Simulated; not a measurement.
# EuPtGe3 (I4mm): the equilibrium volume, part 2 of 2

At what volume is EuPtGe3 (I4mm) free of pressure?

DFT PBE, scalar-relativistic, plane waves, PAW.

### Step 3. Relaxing cell and atoms

The input, input.yaml:

```yaml
crystal:
  lattice:
    - [-2.23906442, 2.23906442, 5.04796579]
    - [2.23906442, -2.23906442, 5.04796579]
    - [2.23906442, 2.23906442, -5.04796579]
  atoms:
    - { symbol: Eu, position: [0.0, 0.0, 0.0], spin: 7.42 }
    - { symbol: Ge, position: [0.4045, 0.4045, 0.0] }
    - { symbol: Ge, position: [0.75688, 0.25688, 0.5] }
    - { symbol: Ge, position: [0.25688, 0.75688, 0.5] }
    - { symbol: Pt, position: [0.64751, 0.64751, 0.0] }
basis:
  ecutwfc: 420
kpoints:
  mp_grid: { grid: [10, 10, 10] }
hamiltonian:
  xc: pbe
scf:
  occupations: { method: gaussian, width: 0.05 }
  lower_state_search: "off"
output:
  forces: true
  stress: true
  eigenvalues: true
  populations: true
  hubbard: { sites: [{ species: Eu, l: f }] }
magnetization:
  spin_polarized: true
relax:
  adjacent_minimum: "off"
  f_tol: 0.005
  max_steps: 80
  cell: { stress_tol: 0.05 }
```

The run is started by

```bash
$ dft run input.yaml --threads 8 --pin off --max-ram 14336MiB --backend cpu --events-out ev --progress --plain --runs-dir out
```

The log of the run:

```text
Warning: RAYON_NUM_THREADS=8 ignored (pool sized by the plan → 8); use --threads N
Eu: projections on atomic orbitals take those of the free atom [Kr 4d10] 4f7 5s2 5p6 5d0 6s2, of charge +0.00 (hamiltonian.pseudopotentials.projection_atoms); the dataset's partial waves leave at most 1.0e-3 of an orbital's norm unspanned inside its sphere
Engine: dft, aarch64-unknown-linux-gnu
Pseudopotentials: kind: paw
Pseudopotential: Eu, paw, valence charge 17, recommended cutoff 420 eV (normal), Eu.paw
Pseudopotential: Ge, paw, valence charge 14, recommended cutoff 420 eV (normal), Ge.paw
Pseudopotential: Pt, paw, valence charge 18, recommended cutoff 420 eV (normal), Pt.paw
Functional definition: PBE
  parameter kappa = 0.804
  parameter beta = 0.06672455060314922
  exchange = pbe_x(kappa = kappa, mu = beta*pi^2/3)
  correlation = pbe_c(beta = beta)
Crystal: 5 atoms, lattice volume = 101.230 Å³
Basis set: ecut = 420 eV, 1985 PW (Γ), exchange–correlation on 80×80×80 points (8 copies of the dense FFT grid, shifted against one another)
Bands: 51, of which v1, the nominal top of the filled ones, is band 39 counted from 1 (38 counted from 0)
Symmetry: 8 space group operations
Space group: I4mm (ITA 107), of the structure as read, at distance tolerance 4.7e-5 Å
Magnetic group: BNS 107.227 (UNI 887), of the structure as read, at distance tolerance 4.7e-5 Å
k-points: 102 of 1000 (time reversal used)
Non-local potential: Eu, projectors of the file, l = 0: 3, l = 1: 2, l = 2: 2, l = 3: 3
Non-local potential: Ge, projectors of the file, l = 0: 2, l = 1: 2, l = 2: 3, l = 3: 1
Non-local potential: Pt, projectors of the file, l = 0: 3, l = 1: 2, l = 2: 2, l = 3: 1
PAW form: soft (Blöchl's): semilocal exchange-correlation on the pseudo side does not see the compensation charge
PAW one-centre angular grid: Eu, 590 points (default); XC on 64 Gauss nodes
PAW one-centre angular grid: Ge, 590 points (default); XC on 64 Gauss nodes
PAW one-centre angular grid: Pt, 590 points (default); XC on 64 Gauss nodes
Initial density: superposition of atomic densities (chi_scale 0.1, normalization cell)
Starting moments: Σ|m| = 7.42 μB on 1 of 5 sites
Initial wavefunctions: pseudopotential atomic-orbital guess
Functional: x = pbe(κ = 0.804, μ = 0.2195149727645171), c = pbe(β = 0.06672455060314922)
SCF iter   1: F=—  HF=-34176.559591 eV  |F-HF|=—  |Δ(HF+E_count)|=         —  Δρ=1.98e-1 (↑1.98e-1 ↓1.46e-1)  dr2=8.87e0  dr2_m=2.65e1  M=7.136 μB ∫|m|=7.494 μB  β_m=1.00  ethr=3.10e-3  ⟨swp⟩=6.5  Hψ=35117  notcnv=0  defer=3
preconditioner: auto → Kerker (q_TF=auto, 2.607 Å⁻¹)  [metal: Δε(μ)=0.008 eV  Ē_g=17.142 eV  σ=0.050 eV  W_gap=0.09  n_scr=32 (ndim 8)  ℏωp=30.2 eV  f_vac=0.000  D(μ)=1.82/eV (n_scr^D=10)]
spin=Collinear: Kerker preconditioning applied to the charge; magnetization (m = ρ↑ − ρ↓) channel mixes plain (no charge-response kernel on spin).
SCF iter   2: F=—  HF=-34170.560397 eV  |F-HF|=—  |Δ(HF+E_count)|=    6.00e0  Δρ=3.16e-2 (↑3.16e-2 ↓2.16e-2)  dr2=1.07e0  dr2_m=4.37e-1  M=6.926 μB ∫|m|=7.178 μB  β_m=1.00  ethr=3.10e-3  ⟨swp⟩=3.0  Hψ=26017  notcnv=0  defer=623
SCF iter   3: F=—  HF=-34172.619886 eV  |F-HF|=—  |Δ(HF+E_count)|=    2.06e0  Δρ=8.02e-3 (↑8.02e-3 ↓7.33e-3)  dr2=1.39e-1  dr2_m=5.62e-3  M=6.824 μB ∫|m|=7.014 μB  β_m=0.30  ethr=1.39e-3  ⟨swp⟩=2.6  Hψ=15933  notcnv=0  defer=638
SCF iter   4: F=—  HF=-34175.248141 eV  |F-HF|=—  |Δ(HF+E_count)|=    2.63e0  Δρ=1.15e-2 (↑1.15e-2 ↓5.28e-3)  dr2=2.35e-1  dr2_m=1.75e-2  M=6.906 μB ∫|m|=7.095 μB  β_m=1.00  ethr=1.80e-4  ⟨swp⟩=2.8  Hψ=20590  notcnv=0  defer=628
SCF iter   5: F=—  HF=-34176.670736 eV  |F-HF|=—  |Δ(HF+E_count)|=    1.42e0  Δρ=9.10e-3 (↑9.10e-3 ↓4.01e-3)  dr2=1.02e-1  dr2_m=2.96e-2  M=6.754 μB ∫|m|=6.923 μB  β_m=0.30  ethr=1.80e-4  ⟨swp⟩=3.3  Hψ=22247  notcnv=0  defer=654
SCF iter   6: F=—  HF=-34177.214629 eV  |F-HF|=—  |Δ(HF+E_count)|=   5.44e-1  Δρ=1.38e-2 (↑1.38e-2 ↓2.29e-3)  dr2=1.93e-1  dr2_m=5.25e-2  M=6.691 μB ∫|m|=6.873 μB  β_m=0.30  ethr=1.33e-4  ⟨swp⟩=2.6  Hψ=19580  notcnv=0  defer=666
SCF iter   7: F=—  HF=-34177.494616 eV  |F-HF|=—  |Δ(HF+E_count)|=   2.80e-1  Δρ=4.06e-3 (↑4.06e-3 ↓1.97e-3)  dr2=1.98e-2  dr2_m=3.75e-3  M=6.845 μB ∫|m|=7.004 μB  β_m=1.00  ethr=1.33e-4  ⟨swp⟩=2.6  Hψ=16399  notcnv=0  defer=656
SCF iter   8: F=—  HF=-34177.642744 eV  |F-HF|=—  |Δ(HF+E_count)|=   1.48e-1  Δρ=9.32e-3 (↑9.32e-3 ↓9.02e-4)  dr2=8.84e-2  dr2_m=2.25e-2  M=6.733 μB ∫|m|=6.904 μB  β_m=0.30  ethr=2.58e-5  ⟨swp⟩=2.9  Hψ=20951  notcnv=0  defer=647
SCF iter   9: F=—  HF=-34177.697404 eV  |F-HF|=—  |Δ(HF+E_count)|=   5.47e-2  Δρ=3.07e-3 (↑3.07e-3 ↓5.17e-4)  dr2=8.67e-3  dr2_m=2.36e-3  M=6.839 μB ∫|m|=6.997 μB  β_m=1.00  ethr=2.58e-5  ⟨swp⟩=2.4  Hψ=16446  notcnv=0  defer=646
SCF iter  10: F=—  HF=-34177.729719 eV  |F-HF|=—  |Δ(HF+E_count)|=   3.23e-2  Δρ=1.83e-3 (↑1.83e-3 ↓4.39e-4)  dr2=4.60e-3  dr2_m=5.75e-4  M=6.836 μB ∫|m|=6.995 μB  β_m=1.00  ethr=1.13e-5  ⟨swp⟩=2.2  Hψ=16314  notcnv=0  defer=640
SCF iter  11: F=—  HF=-34177.745804 eV  |F-HF|=—  |Δ(HF+E_count)|=   1.61e-2  Δρ=2.43e-4 (↑2.13e-4 ↓2.43e-4)  dr2=1.14e-4  dr2_m=2.77e-5  M=6.826 μB ∫|m|=6.983 μB  β_m=0.30  ethr=5.98e-6  ⟨swp⟩=2.3  Hψ=16346  notcnv=0  defer=640
Mixer restart at iter 11: flushing history
spin-set hold released at iteration 11 (site moments contracting): the magnetisation degrees of freedom join the quasi-Newton model from the next iteration; the mixer history was flushed
SCF iter  12: F=—  HF=-34177.753240 eV  |F-HF|=—  |Δ(HF+E_count)|=   7.44e-3  Δρ=2.56e-4 (↑1.77e-4 ↓2.56e-4)  dr2=6.81e-5  dr2_m=3.35e-5  M=6.826 μB ∫|m|=6.983 μB  β_m=0.65  ethr=1.49e-7  ⟨swp⟩=2.2  Hψ=18149  notcnv=0  defer=641
SCF iter  13: F=—  HF=-34177.760872 eV  |F-HF|=—  |Δ(HF+E_count)|=   7.63e-3  Δρ=8.14e-4 (↑8.14e-4 ↓1.21e-4)  dr2=5.14e-4  dr2_m=1.97e-4  M=6.820 μB ∫|m|=6.976 μB  β_m=0.82  ethr=8.85e-8  ⟨swp⟩=3.0  Hψ=22374  notcnv=0  defer=641
SCF iter  14: F=—  HF=-34177.760856 eV  |F-HF|=—  |Δ(HF+E_count)|=   1.57e-5  Δρ=2.50e-4 (↑2.50e-4 ↓5.67e-5)  dr2=8.97e-5  dr2_m=1.11e-5  M=6.827 μB ∫|m|=6.983 μB  β_m=0.75  ethr=8.85e-8  ⟨swp⟩=2.0  Hψ=17757  notcnv=0  defer=645
SCF iter  15: F=—  HF=-34177.760845 eV  |F-HF|=—  |Δ(HF+E_count)|=   1.05e-5  Δρ=9.79e-5 (↑9.79e-5 ↓1.83e-5)  dr2=1.08e-5  dr2_m=2.64e-6  M=6.824 μB ∫|m|=6.980 μB  β_m=0.74  ethr=8.85e-8  ⟨swp⟩=1.5  Hψ=13007  notcnv=0  defer=645
SCF iter  16: F=—  HF=-34177.760848 eV  |F-HF|=—  |Δ(HF+E_count)|=   2.44e-6  Δρ=4.71e-5 (↑4.71e-5 ↓8.57e-6)  dr2=2.21e-6  dr2_m=6.42e-7  M=6.824 μB ∫|m|=6.980 μB  β_m=0.54  ethr=1.40e-8  ⟨swp⟩=1.2  Hψ=9937  notcnv=0  defer=645
SCF iter  17: F=—  HF=-34177.760848 eV  |F-HF|=—  |Δ(HF+E_count)|=   1.03e-7  Δρ=4.70e-6 (↑4.63e-6 ↓4.70e-6)  dr2=1.12e-7  dr2_m=1.05e-8  M=6.825 μB ∫|m|=6.981 μB  β_m=0.77  ethr=2.87e-9  ⟨swp⟩=1.8  Hψ=10650  notcnv=0  defer=645
SCF iter  18: F=-34177.760848 eV  HF=-34177.760848 eV  |F-HF|=3.86e-8  |Δ(HF+E_count)|=   2.02e-8  Δρ=7.19e-6 (↑7.19e-6 ↓1.78e-6)  dr2=5.64e-8  dr2_m=1.49e-8  M=6.825 μB ∫|m|=6.981 μB  ethr=1.30e-10  ⟨swp⟩=11.4  Hψ=44078  notcnv=0
SCF 1 converged in 18 iterations: F = -34177.760848 eV  dr2 = 5.64e-8
relax step   1: F+E_penalty+E_count = -34177.76084770 eV  Δ(F+E_penalty+E_count) = +0.000e0 eV  max|allowed force component| = 1.229e-1 eV/Å  Δτ_max = 0.0000 Å  P = +1.598 GPa  Ω = 101.230 Å³  (18 SCF iters, dr2 threshold 1.00e-7 eV, accepted)
[... 21 lines left out ...]
relax step   2: F+E_penalty+E_count = -34177.76973750 eV  Δ(F+E_penalty+E_count) = -8.890e-3 eV  max|allowed force component| = 5.054e-2 eV/Å  Δτ_max = 0.0244 Å  P = -0.439 GPa  Ω = 103.478 Å³  energy of the carried Pulay correction = -8.481e-4 eV  (11 SCF iters, dr2 threshold 5.00e-7 eV, accepted)
[... 13 lines left out ...]
relax step   3: F+E_penalty+E_count = -34177.77104209 eV  Δ(F+E_penalty+E_count) = -1.305e-3 eV  max|allowed force component| = 5.805e-3 eV/Å  Δτ_max = 0.0067 Å  P = -0.024 GPa  Ω = 103.007 Å³  energy of the carried Pulay correction = -6.722e-4 eV  (8 SCF iters, dr2 threshold 5.00e-7 eV, accepted)
[... 13 lines left out ...]
relax step   4: F+E_penalty+E_count = -34177.77105890 eV  Δ(F+E_penalty+E_count) = -1.681e-5 eV  max|allowed force component| = 2.591e-3 eV/Å  Δτ_max = 0.0004 Å  P = +0.001 GPa  Ω = 102.974 Å³  energy of the carried Pulay correction = -6.598e-4 eV  (8 SCF iters, dr2 threshold 2.11e-9 eV, accepted)
[... 14 lines left out ...]
relax step   5: F+E_penalty+E_count = -34177.77170248 eV  Δ(F+E_penalty+E_count) = -6.436e-4 eV  max|allowed force component| = 2.542e-3 eV/Å  Δτ_max = 0.0000 Å  P = -0.000 GPa  Ω = 102.974 Å³  stress off target by 2.00e-3 GPa  SCF on the basis re-selected at this cell (its energy is not comparable with the rows above)  (9 SCF iters)
basis re-selected at this cell: Δ(F+E_penalty+E_count) = -6.436e-4 eV, ΔP = -0.002 GPa vs the last step (what re-selecting the basis moved, of the pressure what is left beyond the Pulay correction that the steps carried, after the strain that the cell walked since its last selection, with what the two solves' SCF thresholds leave and, on support functions, any second-order correction that the steps lacked; it is no measure of the basis error at this ecutwfc). This SCF's stress stands 2.00e-3 GPa from its target on what of the cell is left free (relax.cell.stress_tol is 5.00e-2 GPa) and its largest allowed force component is 2.54e-3 eV/Å (relax.f_tol is 5.00e-3 eV/Å): within both
SCF converged after 9 iterations
Magnetization: 6.8319 μB (41.9160 up, 35.0840 down)
Absolute magnetization: 6.9826 μB (∫|ρ↑−ρ↓|, with the PAW one-centre terms)
Spin contamination: 0.0919 ħ² per cell (⟨S²⟩ above its minimum at these occupations)
Per-site moments (μB) at R_I (Å): [(6.759351332825693, 1.3692471835550801), (-0.006910589973139053, 1.0148913962392054), (-0.010896039650457868, 1.0370616114968045), (-0.010896039650458031, 1.0370616114968045), (-0.014532156738597124, 1.0148913962392054)]
Free energy (F): -34177.771702 eV
Harris-Foulkes:  -34177.771702 eV  (|F-HF|=7.28e-12)
Internal energy: -34177.769334 eV  (E = F + TS)
E sigma→0 (E₀):  -34177.770518 eV
Entropy (-TS):   -0.002369 eV (-0.474 meV/atom)
Fermi energy:    13.402268 eV
--- Per-component energies (eV) ---
  E_band       = -534.204951
  E_kinetic    = 1325.813546
  E_local      = -10483.770592  (includes V_loc(G=0)·N_el)
  E_nonlocal   = 1920.517588
  E_hartree    = 4424.091592
  E_xc         = -669.079711
  E_vxc        = -703.956655  (∫ρ·V_xc dr)
  E_paw        = -21896.481622  (= ΣΔE_a)
  E_vpaw       = -1440.993374  (= ΣTr[D̂ρ^β])
  E_aug_tail   = 0.001218  (compensation charges beyond the density's cutoff)
  E_ewald      = -8798.861352
  E_smearing   = -0.002369  (= −TS)
  E_closure    = -0.000000  (closes the sum)
  Σ components = -34177.771702   (vs F -34177.771702, Δ=0.00e0)
--- Forces (eV/Å), atoms counted from 1 ---
  atom   1  Eu     0.00000000     0.00000000    -0.00004380
  atom   2  Ge    -0.00000000    -0.00000000     0.00201306
  atom   3  Ge     0.00000000     0.00000000     0.00028642
  atom   4  Ge    -0.00000000     0.00000000     0.00028642
  atom   5  Pt     0.00000000    -0.00000000    -0.00254145
  max |Σ_I F_I| component: 6.53e-7 eV/Å
--- Stress (GPa, compression-positive) ---
        0.000560       0.000000      -0.000000
        0.000000       0.000560       0.000000
       -0.000000       0.000000      -0.001996
  P = ⅓ Tr σ = -0.0003 GPa (-0.003 kbar)
--- Band table (eV; the first three rows and the last of 204) ---
  k-point 0 ↑: bands = ["-85.5205", "-39.7557", "-39.7557", "-39.7505", "-27.9557", "-11.3402", "-11.3370", "-11.3103", "-11.3042", "-11.3042", "-11.2454", "-11.2407", "-11.2268", "-11.2268", "-11.2174", "-11.1521", "-11.1357", "-11.1194", "-11.1055", "-11.1055", "-6.7586", "-6.6854", "-6.6854", "1.2813", "5.9139", "6.0597", "8.2202", "8.2202", "9.3008", "9.7869", "10.0860", "10.1135", "11.3946", "11.3946", "12.8160", "12.8160", "13.0675", "13.0675", "13.0851", "13.1173", "13.1286", "13.9082", "13.9082", "14.0418", "14.1917", "16.4561", "17.1986", "17.2892", "17.2892", "17.4984", "18.3889"]
[... 3 lines left out ...]
--- Relaxed structure (4 steps of the walk, 4 accepted, 1 SCFs on fresh bases) ---
  F+E_penalty+E_count = -34177.77170248 eV   max|allowed force component| = 2.542e-3 eV/Å   (the final SCF, on the basis selected at the relaxed cell)
  cell:  # Å, volume = 102.9745 Å³
    - [-2.256355576899048, 2.256355576899048, 5.056553136652864]
    - [2.256355576899048, -2.256355576899048, 5.056553136652864]
    - [2.256355576899048, 2.256355576899048, -5.056553136652864]
  atoms:
    - { symbol: Eu, position: [-0.0017440923204994963, -0.0017440923204994972, -7.6775330199333295e-19] }
    - { symbol: Ge, position: [0.4045951874209339, 0.4045951874209339, 9.229136861407947e-19] }
    - { symbol: Ge, position: [0.7575205592082329, 0.2575205592082329, 0.5] }
    - { symbol: Ge, position: [0.2575205592082329, 0.7575205592082329, 0.5] }
    - { symbol: Pt, position: [0.6478777864830996, 0.6478777864830996, 1.5721947690044682e-18] }
--- Löwdin populations: 5 sites ---
  site symbol       q [e]    m [muB]
     0     Eu     16.9575     6.9159
     1     Ge     14.0978    -0.0185
     2     Ge     14.0814    -0.0247
     3     Ge     14.0814    -0.0247
     4     Pt     17.5789    -0.0168
  spilling = 0.002635 (of n_electrons = 77.000000)
--- Occupation matrices: 1 shell (Löwdin-built; ε = 2.00e-2, provisional) ---
  Eu0 f_4F: site group C4v (4mm)
  Eu0 f_4F up     Tr n = 6.8053  λ = 0.949 0.964 0.964 0.971 0.980 0.989 0.989  [7× z3 0.14 E(0.57)]
  Eu0 f_4F dn     Tr n = 0.0356  λ = 0.003 0.003 0.005 0.005 0.006 0.006 0.007  [7× z3 0.14 E(0.57)]
  Tr n, λ and their labels are of the run-group-symmetrised matrices; stabiliser: 8 of 16 elements of G0×{1,Θ} (closed), max defect 2.6e-15 at τ = 4.2e-3
```

It took 96 s on 8 threads of Arm Neoverse V2, shared host; peak memory 1.1 GiB.

Relaxation path:

| step | energy from step 1 (meV/atom) | largest force component (eV/Å) | pressure (GPa) | volume (Å³/atom) |
| --- | --- | --- | --- | --- |
| 1 | 0.0 | 0.123 | 1.60 | 20.246 |
| 2 | -1.8 | 0.051 | -0.44 | 20.696 |
| 3 | -2.0 | 0.006 | -0.02 | 20.601 |
| 4 | -2.0 | 0.003 | 0.00 | 20.595 |
| 5 | -2.2 | 0.003 | 0.00 | 20.595 |

Step 1 is the start. Step 5 repeats the geometry before it on a plane-wave basis chosen anew for the final cell, which shifts the energy by -0.1 meV/atom.

This gives: volume 20.595 Å³/atom, pressure 0.00 GPa, no gap, spin moments in the atoms' spheres Eu 6.76 μB.

### Step 4. The cell, before and after

The cell before and after:

| cell as typed | before | after | change |
| --- | --- | --- | --- |
| a (Å) | 5.959 | 5.979 | +0.3 % |
| b (Å) | 5.959 | 5.979 | +0.3 % |
| c (Å) | 5.959 | 5.979 | +0.3 % |
| α (°) | 135.86 | 135.66 | -0.20° |
| β (°) | 135.86 | 135.66 | -0.20° |
| γ (°) | 64.20 | 64.51 | +0.31° |
| volume (Å³/atom) | 20.246 | 20.595 | +1.7 % |
| shortest distance (Å) | 2.453 | 2.460 | +0.3 % |
| space group | I4mm | I4mm | same |

### Step 5. Results

The summary covers parts 1 to 2. Changes of volume or cell count from the first structure of part 1.

| quantity | value |
| --- | --- |
| volume | 20.595 Å³/atom |
| pressure | 0.00 GPa |
| conventional cell | a = 4.513 Å, b = 4.513 Å, c = 10.113 Å, α = 90.00°, β = 90.00°, γ = 90.00° |
| gap on the mesh | none (metal) |
| spin moments in spheres | Eu 6.76 μB |

**Reading.** Over the 2 runs shown the cell moved from 20.25 to 20.59 Å³/atom, a change of +1.7 %, where the pressure is zero within 0.01 GPa. Spin–orbit coupling is left out, though the cell holds Pt; in elements this heavy it can shift levels and gaps by tenths of an eV. No U acts on the 4f shell, so its levels can lie too near the Fermi level.
